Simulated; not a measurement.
BaTiO3: band structure with LDA

Crystal: BaTiO3.

```
Ba Ti O
1.0
     4.00730    0.00000    0.00000
     0.00000    4.00730    0.00000
     0.00000    0.00000    8.01460
Ba Ti O
2 2 6
Cartesian
  2.3139 2.3844 1.9229
  2.0570 1.8276 6.1203
  0.1419 4.0001 0.1061
  3.8069 3.8918 4.1558
  2.2804 3.7093 7.8525
  1.7205 3.8733 4.0115
  3.8827 2.3866 7.8876
  3.8235 1.8548 4.1970
  3.8544 0.0411 1.7952
  0.1626 0.0749 6.0314
```

| Quantity | Value |
| --- | --- |
| Program | unnamed code |
| Task | band structure |
| Functional | LDA |
| Potentials or basis | built-in PAW |
| Cutoff | 420 eV (not typed: the program's choice for these potentials) |
| k mesh | 7 × 7 × 4 |
| Occupations | fermi-dirac, width 0.05 eV |
| Spin | spin-orbit coupling, no magnetisation |
| Path | [["G", "X", "M", "G", "Z", "R", "A", "Z"], ["X", "R"], ["M", "A"]] |
| Points for each segment of the path | 10 |

```json
{"Pressure": "7.1 GPa", "Largest force": "7.258 eV/Å", "Band gap on the k mesh": "1.43 eV, direct", "Band gap along the path": "1.41 eV, indirect (least direct gap 1.43 eV)"}
```

Forces in eV/Å, atoms in the order of the input:
```
Ba  -2.515 -3.027  0.779
Ba  -0.634  0.537 -0.637
Ti   1.006  2.087 -4.210
Ti   2.181  0.972  2.549
O   -4.141  3.827  0.364
O    1.444 -0.069 -0.530
O    2.837 -6.652  0.613
O   -0.447  0.942 -1.300
O    1.521  1.667  4.050
O   -1.252 -0.283 -1.679
```

Stress tensor (GPa, compression positive):
```
 3.48  1.17 -3.37
 1.17  8.98 -1.23
-3.37 -1.23  8.94
```

Levels at the corners of the path, in eV from the valence-band top:
```tsv
point	band 77	band 78	band 79	band 80	band 81	band 82	band 83	band 84
Γ	-0.64	-0.64	-0.02	-0.02	1.41	1.41	1.69	1.69
X	-0.58	-0.58	-0.43	-0.43	1.91	1.91	3.01	3.01
M	-0.30	-0.30	0.00	0.00	2.94	2.94	3.09	3.09
Γ	-0.64	-0.64	-0.02	-0.02	1.41	1.41	1.69	1.69
Z	-0.81	-0.81	-0.03	-0.03	1.42	1.42	1.88	1.88
R	-0.68	-0.68	-0.37	-0.37	2.13	2.13	2.98	2.98
A	-0.30	-0.30	-0.01	-0.01	3.01	3.01	3.17	3.17
Z	-0.81	-0.81	-0.03	-0.03	1.42	1.42	1.88	1.88
X	-0.58	-0.58	-0.43	-0.43	1.91	1.91	3.01	3.01
R	-0.68	-0.68	-0.37	-0.37	2.13	2.13	2.98	2.98
M	-0.30	-0.30	0.00	0.00	2.94	2.94	3.09	3.09
A	-0.30	-0.30	-0.01	-0.01	3.01	3.01	3.17	3.17
```

It took 6.4 min on 4 threads of Arm Neoverse V2, on a shared host, peak memory 2.8 GiB.

Caveat: the pressure holds a Pulay correction of +0.8 GPa for the finite cutoff; the PAW data sets come from PBE, with cores solved anew for the run's functional, which leaves a small shift of forces and pressure; forces of over 1 eV/Å show positions far from the minimum, so gaps and moduli don't describe the material at rest.
